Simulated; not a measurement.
# AlGaN2: random displacements

The task, for AlGaN2: see what random moves of the atoms cost.

Method: DFT r2SCAN, scalar-relativistic, plane waves, PAW.

## 1. Starting point

Symmetry: P3m1, No. 156, trigonal system. The conventional cell has a = 3.145 Å, b = 3.145 Å, c = 5.097 Å, α = 90.00°, β = 90.00°, γ = 120.00°. Around Al (site symmetry 3m) lie 4 N at 1.89 to 1.90 Å. Ga (site symmetry 3m) is surrounded by 4 N at 1.93 to 1.96 Å. N (site symmetry 3m) is surrounded by 3 Al at 1.90 Å and 1 Ga at 1.96 Å. N (site symmetry 3m) has 1 Al at 1.89 Å and 3 Ga at 1.93 Å in its first shell of neighbours.

As a file:

```
CELL_PARAMETERS angstrom
3.14528 0.00000 0.00000
-1.57264 2.72389 0.00000
0.00000 0.00000 5.09689
ATOMIC_POSITIONS crystal
Al 0.00000 0.00000 0.99926
Ga 0.66667 0.33333 0.49717
N 0.66667 0.33333 0.11180
N 0.00000 0.00000 0.62816
```

It goes back to an entry of the Materials Project, which need not be the stable form.

The cell is taken as given, not relaxed at this level.

## 2. The reference cell

The reference gives a free energy of -5104.8408 eV, pressure -0.40 GPa, largest force 0.081 eV/Å and gap on the mesh 3.37 eV. It was computed beforehand with the settings of the runs below.

## 3. Next: random displacements

All atoms are moved at random with no net shift, in some cells together with a random strain.

## 4. rms move = 0.083 Å

Contents of input.yaml:

```yaml
crystal:
  lattice:
    - [3.1452826441, 0.0, 0.0]
    - [-1.572641322, 2.7238946719, 0.0]
    - [0.0, 0.0, 5.09689373]
  atoms:
    - { symbol: Al, position: [-0.003829243, -0.0027599402, 0.9987145928] }
    - { symbol: Ga, position: [0.6455270488, 0.3190868757, 0.500129441] }
    - { symbol: "N", position: [0.7000127712, 0.328562873, 0.1186194761] }
    - { symbol: "N", position: [-0.0083772438, 0.0217768582, 0.6189365001] }
basis:
  ecutwfc: 500
kpoints:
  mp_grid: { grid: [12, 12, 6] }
hamiltonian:
  xc: r2scan
scf:
  occupations: { method: gaussian, width: 0.05 }
output:
  forces: true
  stress: true
  eigenvalues: true
```

Command:

```console
dft run input.yaml --threads 2 --pin off --max-ram 5120MiB --backend cpu --events-out ev --progress --plain --runs-dir out
```

Log:

```text
Warning: RAYON_NUM_THREADS=2 ignored (pool sized by the plan → 2); use --threads N
Engine: dft, aarch64-unknown-linux-gnu
Pseudopotentials: kind: paw
Pseudopotential: Al, paw, valence charge 3, recommended cutoff 500 eV (meta_gga), Al.paw
Pseudopotential: Ga, paw, valence charge 13, recommended cutoff 500 eV (meta_gga), Ga.paw
Pseudopotential: N, paw, valence charge 5, recommended cutoff 500 eV (meta_gga), N.paw
Functional definition: r2SCAN
  parameter k0 = 0.174
  parameter k1 = 0.065
  parameter a1 = 4.9479
  exchange = r2scan_x(k0 = k0, k1 = k1, a1 = a1)
  correlation = r2scan_c
Crystal: 4 atoms, lattice volume = 43.667 Å³
Basis set: ecut = 500 eV, 1099 PW (Γ), exchange–correlation on 96×96×160 points (64 copies of the dense FFT grid, shifted against one another)
Bands: 17, of which v1, the nominal top of the filled ones, is band 13 counted from 1 (12 counted from 0)
Symmetry: 1 space group operations
Space group: P1 (ITA 1), of the structure as read, at distance tolerance 3.5e-5 Å
k-points: 436 of 864 (time reversal used)
Non-local potential: Al, projectors of the file, l = 0: 2, l = 1: 2, l = 2: 1
Non-local potential: Ga, projectors of the file, l = 0: 2, l = 1: 2, l = 2: 3, l = 3: 1
Non-local potential: N, projectors of the file, l = 0: 2, l = 1: 2, l = 2: 1
PAW form: soft (Blöchl's): semilocal exchange-correlation on the pseudo side does not see the compensation charge
PAW frozen core: Al, regenerated for the run's functional (the file was generated under x = pbe(κ = 0.804, μ = 0.2195149727645171), c = pbe(β = 0.06672455060314922))
PAW frozen core: Ga, regenerated for the run's functional (the file was generated under x = pbe(κ = 0.804, μ = 0.2195149727645171), c = pbe(β = 0.06672455060314922))
PAW frozen core: N, regenerated for the run's functional (the file was generated under x = pbe(κ = 0.804, μ = 0.2195149727645171), c = pbe(β = 0.06672455060314922))
PAW one-centre angular grid: Al, 302 points (default); XC on 160 Gauss nodes
PAW one-centre angular grid: Ga, 590 points (default); XC on 160 Gauss nodes
PAW one-centre angular grid: N, 302 points (default); XC on 160 Gauss nodes
Initial density: superposition of atomic densities (neutral atoms: chi_scale 0, normalization atom), corrected by the library's trained network
Initial wavefunctions: pseudopotential atomic-orbital guess
Functional: x = r2scan, c = r2scan; τ floored in thin density (d = 2e-4 eV/Å³)
SCF iter   1: F=—  HF=-5104.512811 eV  |F-HF|=—  |Δ(HF+E_count)|=         —  Δρ=1.00e-2  dr2=2.75e-2  dr2_τ=2.52e-1  ethr=1.77e-3  ⟨swp⟩=5.3  Hψ=37531  notcnv=0
preconditioner: auto → none  [insulator: Δε(μ)=3.230 eV  Ē_g=16.747 eV  σ=0.050 eV  W_gap=1.00  n_scr=10 (ndim 8)  ℏωp=28.7 eV  f_vac=0.000  D(μ)=0.00/eV (n_scr^D=0)  ε∞_Penn≈3.9]
SCF iter   2: F=—  HF=-5104.611163 eV  |F-HF|=—  |Δ(HF+E_count)|=   9.84e-2  Δρ=4.54e-3  dr2=5.51e-3  dr2_τ=2.34e-4  ethr=1.06e-4  ⟨swp⟩=2.1  Hψ=18393  notcnv=0
SCF iter   3: F=—  HF=-5104.610822 eV  |F-HF|=—  |Δ(HF+E_count)|=   3.41e-4  Δρ=2.80e-3  dr2=1.35e-3  dr2_τ=9.92e-5  ethr=2.12e-5  ⟨swp⟩=2.0  Hψ=14156  notcnv=0
SCF iter   4: F=—  HF=-5104.610765 eV  |F-HF|=—  |Δ(HF+E_count)|=   5.76e-5  Δρ=5.96e-4  dr2=1.55e-4  dr2_τ=4.50e-5  ethr=5.18e-6  ⟨swp⟩=3.0  Hψ=12969  notcnv=0
SCF iter   5: F=—  HF=-5104.610743 eV  |F-HF|=—  |Δ(HF+E_count)|=   2.17e-5  Δρ=1.92e-4  dr2=1.64e-5  dr2_τ=2.26e-6  ethr=5.97e-7  ⟨swp⟩=2.0  Hψ=12203  notcnv=0
SCF iter   6: F=—  HF=-5104.610739 eV  |F-HF|=—  |Δ(HF+E_count)|=   3.72e-6  Δρ=5.53e-5  dr2=7.72e-7  dr2_τ=1.21e-7  ethr=6.30e-8  ⟨swp⟩=2.0  Hψ=9745  notcnv=0
SCF iter   7: F=—  HF=-5104.610739 eV  |F-HF|=—  |Δ(HF+E_count)|=   6.98e-8  Δρ=2.35e-5  dr2=1.49e-7  dr2_τ=6.99e-9  ethr=3.85e-10  ⟨swp⟩=5.7  Hψ=36069  notcnv=0
SCF iter   8: F=-5104.610739 eV  HF=-5104.610739 eV  |F-HF|=6.55e-11  |Δ(HF+E_count)|=   2.26e-8  Δρ=3.07e-6  dr2=1.83e-9  dr2_τ=2.00e-10  ethr=3.85e-10  ⟨swp⟩=4.0  Hψ=23236  notcnv=0
SCF 1 converged in 8 iterations: F = -5104.610739 eV  dr2 = 1.83e-9
SCF converged after 8 iterations
Free energy (F): -5104.610739 eV
Harris-Foulkes:  -5104.610739 eV  (|F-HF|=6.55e-11)
Internal energy: -5104.610739 eV  (E = F + TS)
E sigma→0 (E₀):  -5104.610739 eV
Fermi energy:    10.035171 eV
--- Per-component energies (eV) ---
  E_band       = -11.632984
  E_kinetic    = 407.813517
  E_local      = -2590.917920  (includes V_loc(G=0)·N_el)
  E_nonlocal   = 530.746925
  E_hartree    = 1182.454299
  E_xc         = -220.732352
  E_vxc        = -262.970720  (∫ρ·V_xc dr)
  E_paw        = -2739.566375  (= ΣΔE_a)
  E_vpaw       = -475.472066  (= ΣTr[D̂ρ^β])
  E_aug_tail   = -0.000005  (compensation charges beyond the density's cutoff)
  E_vtau       = 14.258746  (kinetic-family band-sum trace: ∫τ·v_τ [+ j·A + Jᵃ·Aᵃ] dr)
  E_ewald      = -1673.636521
  E_core_change = -0.772307  (= ΣΔE_core)
  E_smearing   = -0.000000  (= −TS)
  E_closure    = 0.000000  (closes the sum)
  Σ components = -5104.610739   (vs F -5104.610739, Δ=0.00e0)
--- Forces (eV/Å), atoms counted from 1 ---
  atom   1  Al     1.41854151    -0.30564846    -0.11202764
  atom   2  Ga    -0.15071432     1.20998206    -0.55641519
  atom   3  N     -1.84068825     0.43710698    -0.60151832
  atom   4  N      0.57285198    -1.34144660     1.26997739
  max |Σ_I F_I| component: 1.62e-5 eV/Å
--- Stress (GPa, compression-positive) ---
        6.828657      -4.895738      -1.840866
       -4.895835      -1.970738      -1.002498
       -1.840816      -1.002561      -0.813183
  P = ⅓ Tr σ = 1.3482 GPa (13.482 kbar)
--- Band table (eV; the first three rows and the last of 436) ---
  k-point 0: bands = ["-8.2418", "-6.8558", "-5.3086", "-5.2524", "-4.9716", "-4.9556", "-4.2738", "1.6427", "6.9507", "7.4525", "8.1050", "8.2617", "8.3992", "11.6711", "14.4974", "18.7444", "19.4361"]
  k-point 1: bands = ["-8.1624", "-6.9055", "-5.3087", "-5.2520", "-4.9719", "-4.9558", "-4.4408", "2.0603", "6.9953", "7.4822", "7.6007", "8.0745", "8.3470", "12.2173", "14.5575", "18.5777", "19.4279"]
  k-point 2: bands = ["-7.9624", "-7.0485", "-5.3088", "-5.2506", "-4.9725", "-4.9562", "-4.7424", "3.1020", "6.2578", "7.1251", "7.5647", "7.9319", "8.2789", "13.1644", "14.6442", "18.2592", "19.1214"]
  k-point 435: bands = ["-7.1261", "-6.1520", "-5.1210", "-5.0922", "-4.9144", "-4.5960", "-3.7593", "1.3661", "2.4171", "6.3564", "6.5295", "6.7690", "7.0395", "13.1151", "13.8529", "17.0739", "18.1143"]
```

Wall time 33 s (2 threads of Arm Neoverse V2, shared host); peak memory 0.77 GiB.

## 5. rms move = 0.323 Å

Contents of input.yaml:

```yaml
crystal:
  lattice:
    - [3.2428242382, -0.0316968858, -0.1300854102]
    - [-1.6488624274, 2.7430544262, 0.1779816316]
    - [-0.2108018854, 0.2113289152, 5.4537274868]
  atoms:
    - { symbol: Al, position: [-0.023767149, -0.0876060515, 0.9789103146] }
    - { symbol: Ga, position: [0.7798660486, 0.3763389077, 0.5455626088] }
    - { symbol: "N", position: [0.6885915553, 0.3639293903, 0.0734369181] }
    - { symbol: "N", position: [-0.1113571215, 0.0140044201, 0.6384901684] }
basis:
  ecutwfc: 500
kpoints:
  mp_grid: { grid: [12, 12, 6] }
hamiltonian:
  xc: r2scan
scf:
  occupations: { method: gaussian, width: 0.05 }
output:
  forces: true
  stress: true
  eigenvalues: true
```

Command:

```console
dft run input.yaml --threads 2 --pin off --max-ram 5120MiB --backend cpu --events-out ev --progress --plain --runs-dir out
```

Log:

```text
Warning: RAYON_NUM_THREADS=2 ignored (pool sized by the plan → 2); use --threads N
[... 11 set-up lines as earlier in the session ...]
Crystal: 4 atoms, lattice volume = 48.077 Å³
Basis set: ecut = 500 eV, 1209 PW (Γ), exchange–correlation on 96×96×160 points (64 copies of the dense FFT grid, shifted against one another)
Bands: 17, of which v1, the nominal top of the filled ones, is band 13 counted from 1 (12 counted from 0)
[... 1 set-up line as earlier in the session ...]
Space group: P1 (ITA 1), of the structure as read, at distance tolerance 3.6e-5 Å
k-points: 436 of 864 (time reversal used)
[... 13 set-up lines as earlier in the session ...]
SCF iter   1: F=—  HF=-5097.507304 eV  |F-HF|=—  |Δ(HF+E_count)|=         —  Δρ=1.12e-2  dr2=4.33e-2  dr2_τ=4.06e-1  ethr=1.77e-3  ⟨swp⟩=5.8  Hψ=40271  notcnv=0
preconditioner: auto → none  [insulator: Δε(μ)=1.564 eV  Ē_g=16.327 eV  σ=0.050 eV  W_gap=1.00  n_scr=12 (ndim 8)  ℏωp=27.3 eV  f_vac=0.001  D(μ)=0.00/eV (n_scr^D=0)  ε∞_Penn≈3.8]
SCF iter   2: F=—  HF=-5097.583530 eV  |F-HF|=—  |Δ(HF+E_count)|=   7.62e-2  Δρ=4.80e-3  dr2=5.96e-3  dr2_τ=9.62e-4  ethr=1.66e-4  ⟨swp⟩=2.6  Hψ=18628  notcnv=0
SCF iter   3: F=—  HF=-5097.583259 eV  |F-HF|=—  |Δ(HF+E_count)|=   2.72e-4  Δρ=2.62e-3  dr2=1.75e-3  dr2_τ=1.71e-4  ethr=2.29e-5  ⟨swp⟩=2.0  Hψ=14328  notcnv=0
SCF iter   4: F=—  HF=-5097.583573 eV  |F-HF|=—  |Δ(HF+E_count)|=   3.14e-4  Δρ=1.72e-3  dr2=1.48e-3  dr2_τ=1.45e-4  ethr=6.71e-6  ⟨swp⟩=2.6  Hψ=12941  notcnv=0
SCF iter   5: F=—  HF=-5097.583243 eV  |F-HF|=—  |Δ(HF+E_count)|=   3.30e-4  Δρ=2.87e-4  dr2=4.43e-5  dr2_τ=1.50e-6  ethr=5.70e-6  ⟨swp⟩=2.7  Hψ=11617  notcnv=0
SCF iter   6: F=—  HF=-5097.583235 eV  |F-HF|=—  |Δ(HF+E_count)|=   7.60e-6  Δρ=8.46e-5  dr2=2.85e-6  dr2_τ=3.44e-7  ethr=1.70e-7  ⟨swp⟩=2.0  Hψ=12998  notcnv=0
SCF iter   7: F=—  HF=-5097.583235 eV  |F-HF|=—  |Δ(HF+E_count)|=   1.86e-7  Δρ=3.68e-5  dr2=2.57e-7  dr2_τ=2.00e-8  ethr=1.10e-8  ⟨swp⟩=2.9  Hψ=12233  notcnv=0
SCF iter   8: F=-5097.583236 eV  HF=-5097.583236 eV  |F-HF|=3.77e-8  |Δ(HF+E_count)|=   3.95e-7  Δρ=1.30e-5  dr2=7.80e-8  dr2_τ=5.31e-9  ethr=3.85e-10  ⟨swp⟩=5.2  Hψ=34911  notcnv=0
SCF 1 converged in 8 iterations: F = -5097.583236 eV  dr2 = 7.80e-8
SCF converged after 8 iterations
Free energy (F): -5097.583236 eV
Harris-Foulkes:  -5097.583236 eV  (|F-HF|=3.77e-8)
Internal energy: -5097.583236 eV  (E = F + TS)
E sigma→0 (E₀):  -5097.583236 eV
Fermi energy:    8.243620 eV
--- Per-component energies (eV) ---
  E_band       = -63.551371
  E_kinetic    = 413.301800
  E_local      = -2793.249189  (includes V_loc(G=0)·N_el)
  E_nonlocal   = 532.404055
  E_hartree    = 1250.638161
  E_xc         = -222.212912
  E_vxc        = -265.125400  (∫ρ·V_xc dr)
  E_paw        = -2735.446584  (= ΣΔE_a)
  E_vpaw       = -466.799016  (= ΣTr[D̂ρ^β])
  E_aug_tail   = -0.000005  (compensation charges beyond the density's cutoff)
  E_vtau       = 14.633782  (kinetic-family band-sum trace: ∫τ·v_τ [+ j·A + Jᵃ·Aᵃ] dr)
  E_ewald      = -1542.246255
  E_core_change = -0.772307  (= ΣΔE_core)
  E_smearing   = -0.000000  (= −TS)
  E_closure    = 0.000000  (closes the sum)
  Σ components = -5097.583236   (vs F -5097.583236, Δ=0.00e0)
--- Forces (eV/Å), atoms counted from 1 ---
  atom   1  Al     0.03300937    11.37401662    -0.29825162
  atom   2  Ga   -17.05037443    17.61817988    -8.84110783
  atom   3  N     -0.27446297   -11.08346189     3.10053409
  atom   4  N     17.29181002   -17.90865436     6.03886199
  max |Σ_I F_I| component: 8.03e-5 eV/Å
--- Stress (GPa, compression-positive) ---
       35.450217     -46.955093      24.790734
      -46.955217      87.577008     -46.984221
       24.790726     -46.984185       4.230460
  P = ⅓ Tr σ = 42.4192 GPa (424.192 kbar)
--- Band table (eV; the first three rows and the last of 436) ---
  k-point 0: bands = ["-12.0383", "-8.4521", "-8.3157", "-8.0129", "-7.9389", "-7.6843", "-6.0771", "0.9172", "4.3127", "6.1405", "6.3940", "6.7438", "7.4018", "9.0845", "13.1986", "15.2737", "17.4675"]
  k-point 1: bands = ["-12.0349", "-8.4513", "-8.3109", "-8.0025", "-7.9380", "-7.6439", "-6.2030", "1.1774", "4.3093", "6.0143", "6.2315", "6.5090", "7.4007", "9.5641", "13.1617", "15.0479", "17.3690"]
  k-point 2: bands = ["-12.0283", "-8.4500", "-8.3025", "-7.9853", "-7.9356", "-7.5265", "-6.4789", "1.8041", "4.2625", "5.2194", "6.1583", "6.4841", "7.3887", "10.3962", "12.9698", "14.6450", "17.1952"]
  k-point 435: bands = ["-11.2861", "-8.3119", "-8.2722", "-7.9983", "-7.9363", "-6.3562", "-5.9169", "-0.8168", "2.0840", "4.6356", "5.1654", "6.0300", "6.6048", "10.0767", "12.3260", "14.8554", "16.4181"]
```

It took 39 s on 2 threads of Arm Neoverse V2, shared host; peak memory 0.8 GiB.

## 6. At rms move = 0.251 Å

Contents of input.yaml:

```yaml
crystal:
  lattice:
    - [3.1452826441, 0.0, 0.0]
    - [-1.572641322, 2.7238946719, 0.0]
    - [0.0, 0.0, 5.09689373]
  atoms:
    - { symbol: Al, position: [-0.0252815894, 0.0473745643, 0.9482767182] }
    - { symbol: Ga, position: [0.6847597906, 0.3756978433, 0.4869516262] }
    - { symbol: "N", position: [0.635892693, 0.2676255282, 0.1240299624] }
    - { symbol: "N", position: [0.0379624391, -0.0240312691, 0.6771417032] }
basis:
  ecutwfc: 500
kpoints:
  mp_grid: { grid: [12, 12, 6] }
hamiltonian:
  xc: r2scan
scf:
  occupations: { method: gaussian, width: 0.05 }
output:
  forces: true
  stress: true
  eigenvalues: true
```

Command:

```console
dft run input.yaml --threads 2 --pin off --max-ram 5120MiB --backend cpu --events-out ev --progress --plain --runs-dir out
```

Log:

```text
[... 40 lines left out ...]
SCF 1 converged in 8 iterations: F = -5100.482667 eV  dr2 = 3.86e-9
SCF converged after 8 iterations
Free energy (F): -5100.482667 eV
Harris-Foulkes:  -5100.482667 eV  (|F-HF|=7.69e-10)
Internal energy: -5100.482667 eV  (E = F + TS)
E sigma→0 (E₀):  -5100.482667 eV
Fermi energy:    10.082503 eV
--- Per-component energies (eV) ---
  E_band       = -20.936796
  E_kinetic    = 413.364155
  E_local      = -2512.855768  (includes V_loc(G=0)·N_el)
  E_nonlocal   = 535.021866
  E_hartree    = 1135.320578
  E_xc         = -221.249877
  E_vxc        = -263.540971  (∫ρ·V_xc dr)
  E_paw        = -2741.714005  (= ΣΔE_a)
  E_vpaw       = -477.887918  (= ΣTr[D̂ρ^β])
  E_aug_tail   = -0.000002  (compensation charges beyond the density's cutoff)
  E_vtau       = 14.320639  (kinetic-family band-sum trace: ∫τ·v_τ [+ j·A + Jᵃ·Aᵃ] dr)
  E_ewald      = -1707.597306
  E_core_change = -0.772307  (= ΣΔE_core)
  E_smearing   = -0.000000  (= −TS)
  E_closure    = -0.000000  (closes the sum)
  Σ components = -5100.482667   (vs F -5100.482667, Δ=0.00e0)
--- Forces (eV/Å), atoms counted from 1 ---
  atom   1  Al    -1.49974879     1.15327468    21.40317237
  atom   2  Ga     0.12659280    -0.98738267    -0.15901644
  atom   3  N     -2.01274047     1.52015993    -0.20761393
  atom   4  N      3.38590405    -1.68604725   -21.03657371
  max |Σ_I F_I| component: 3.17e-5 eV/Å
--- Stress (GPa, compression-positive) ---
        3.546128      -4.690038     -26.039325
       -4.689883      -0.988529      17.316551
      -26.039487      17.316862      89.339153
  P = ⅓ Tr σ = 30.6323 GPa (306.323 kbar)
--- Band table (eV; the first three rows and the last of 436) ---
  k-point 0: bands = ["-8.6047", "-6.7525", "-5.9948", "-5.9739", "-5.7840", "-5.7704", "-4.8359", "1.0839", "6.5632", "6.8403", "7.3775", "8.1810", "9.0966", "11.0684", "14.8515", "17.2322", "18.8363"]
  k-point 1: bands = ["-8.5422", "-6.7702", "-5.9948", "-5.9697", "-5.7855", "-5.7705", "-5.0149", "1.4556", "6.3662", "6.7210", "7.3101", "8.1150", "9.0653", "11.5048", "14.7839", "17.0947", "18.7763"]
  k-point 2: bands = ["-8.4001", "-6.8201", "-5.9949", "-5.9548", "-5.7908", "-5.7702", "-5.3514", "2.3397", "5.4903", "6.7318", "7.3015", "8.0340", "9.0043", "12.4321", "14.4283", "16.9249", "18.6354"]
  k-point 435: bands = ["-7.6297", "-6.4081", "-5.9229", "-5.8731", "-5.7711", "-5.1384", "-4.4615", "1.4729", "2.8935", "5.5576", "5.8532", "6.5722", "7.8891", "12.6200", "13.1114", "16.7644", "17.7480"]
```

Run time: 33 s. Hardware: 2 threads of Arm Neoverse V2, shared host; peak memory 0.77 GiB.

## 7. At rms move = 0.196 Å

Contents of input.yaml:

```yaml
crystal:
  lattice:
    - [3.1411075283, 0.0001183188, -0.0135756934]
    - [-1.570451297, 2.7672702687, -0.010945457]
    - [-0.0219992523, -0.0331821804, 4.9325626778]
  atoms:
    - { symbol: Al, position: [-0.0020741367, -0.0259961778, 1.0034476056] }
    - { symbol: Ga, position: [0.7180693696, 0.4218335192, 0.4739505224] }
    - { symbol: "N", position: [0.6409934338, 0.2819650258, 0.1512651455] }
    - { symbol: "N", position: [-0.0236553334, -0.0111357005, 0.6077367365] }
basis:
  ecutwfc: 500
kpoints:
  mp_grid: { grid: [12, 12, 6] }
hamiltonian:
  xc: r2scan
scf:
  occupations: { method: gaussian, width: 0.05 }
output:
  forces: true
  stress: true
  eigenvalues: true
  write_density: true
  write_potential: true
  elf: true
  volumetric_format: npy
```

Command:

```console
dft run input.yaml --threads 2 --pin off --max-ram 5120MiB --backend cpu --events-out ev --progress --plain --runs-dir out
```

Log:

```text
[... 40 lines left out ...]
SCF 1 converged in 8 iterations: F = -5102.727845 eV  dr2 = 2.43e-9
SCF converged after 8 iterations
Free energy (F): -5102.727845 eV
Harris-Foulkes:  -5102.727845 eV  (|F-HF|=2.06e-9)
Internal energy: -5102.727845 eV  (E = F + TS)
E sigma→0 (E₀):  -5102.727845 eV
Fermi energy:    10.777367 eV
--- Per-component energies (eV) ---
  E_band       = -5.026316
  E_kinetic    = 412.049118
  E_local      = -2675.681582  (includes V_loc(G=0)·N_el)
  E_nonlocal   = 530.282918
  E_hartree    = 1224.876141
  E_xc         = -222.596452
  E_vxc        = -265.647849  (∫ρ·V_xc dr)
  E_paw        = -2736.832990  (= ΣΔE_a)
  E_vpaw       = -470.225629  (= ΣTr[D̂ρ^β])
  E_aug_tail   = -0.000009  (compensation charges beyond the density's cutoff)
  E_vtau       = 14.445728  (kinetic-family band-sum trace: ∫τ·v_τ [+ j·A + Jᵃ·Aᵃ] dr)
  E_ewald      = -1634.052682
  E_core_change = -0.772307  (= ΣΔE_core)
  E_smearing   = -0.000000  (= −TS)
  E_closure    = 0.000000  (closes the sum)
  Σ components = -5102.727845   (vs F -5102.727845, Δ=0.00e0)
--- Forces (eV/Å), atoms counted from 1 ---
  atom   1  Al    -0.58561012    -0.19253078    -0.83606570
  atom   2  Ga     0.00108531    -3.96381196     6.89414915
  atom   3  N      0.32466512    -0.66334030    -9.86004715
  atom   4  N      0.25985466     4.81965581     3.80225140
  max |Σ_I F_I| component: 2.88e-4 eV/Å
--- Stress (GPa, compression-positive) ---
       -3.494564      -1.064071       1.591698
       -1.064087      14.897609      22.497555
        1.591775      22.497616      49.190177
  P = ⅓ Tr σ = 20.1977 GPa (201.977 kbar)
--- Band table (eV; the first three rows and the last of 436) ---
  k-point 0: bands = ["-8.6550", "-6.9220", "-4.8140", "-4.7469", "-4.6356", "-4.6107", "-3.6092", "1.7134", "6.9108", "7.0141", "8.1514", "8.9514", "9.3850", "12.1698", "14.3612", "18.8020", "19.0799"]
  k-point 1: bands = ["-8.5806", "-6.9832", "-4.8084", "-4.7442", "-4.6358", "-4.6105", "-3.7989", "2.1607", "6.9298", "7.0353", "7.7869", "8.6602", "9.3648", "12.6886", "14.4490", "18.4214", "19.1013"]
  k-point 2: bands = ["-8.4020", "-7.1395", "-4.7944", "-4.7323", "-4.6356", "-4.6085", "-4.1405", "3.2297", "6.5458", "7.0690", "7.1120", "8.4411", "9.3233", "13.6478", "14.5990", "17.5975", "19.2257"]
  k-point 435: bands = ["-7.4433", "-6.6438", "-4.7971", "-4.7710", "-4.5439", "-3.8868", "-3.2524", "2.1786", "2.4559", "6.0109", "6.4277", "7.1717", "8.0271", "13.4482", "13.9383", "17.4992", "18.2498"]
```

Wall time 49 s (2 threads of Arm Neoverse V2, shared host); peak memory 0.74 GiB.

Density in a lattice plane of the grid's cell (edges 3.14 and 4.93 Å, at 0.974 of the third edge), which holds Al and N.

Ten even steps from '0' (0.05 e/Å³) to '9' (3.59 e/Å³):
```
0000000000000000
0000000000000000
0000000000000000
1110000000000011
3211000000001123
6531000000001356
9852100000012589
9963100000013699
9742100000012579
5421000000001245
2110000000000112
0000000000000000
0000000000000000
0000000000000000
0000000000000000
0000001111100000
0000011111100000
0000011111110000
0000001111000000
0000000000000000
```
Columns run along the first of these edges and rows up along the second, over one cell in 16 and 20 even steps from the bottom left corner. Atoms in the plane (fractional): Al at (1.00, 0.00), N at (0.98, 0.61).

ELF in the same plane.

Ten even steps from '0' (0.00) to '9' (0.87):
```
0000234444431000
2211111211111222
8775311000124678
9998521000247899
9998641001368999
8898752002578988
3689852112589863
1489862113689851
5799852112589975
8998642112468998
8876421111246788
6542111111112355
2211011221111112
0001123444321000
0012356666543110
0124678888765421
0025788888887520
0015889888887410
0002788888886200
0000477777764000
```
Columns run along the first of these edges and rows up along the second, over one cell in 16 and 20 even steps from the bottom left corner. Atoms in the plane (fractional): Al at (1.00, 0.00), N at (0.98, 0.61).

Both are smooth fields of the valence electrons: close to the nuclei they are not physical.

Maxima of ELF outside the ion cores: 0.89 on the N–Al line, 0.8 Å from N; 0.85 on the N–Ga line, 0.7 Å from N; 0.84 in the shell around N, 0.6 Å from N.

(Continued in part 2 of 2.)
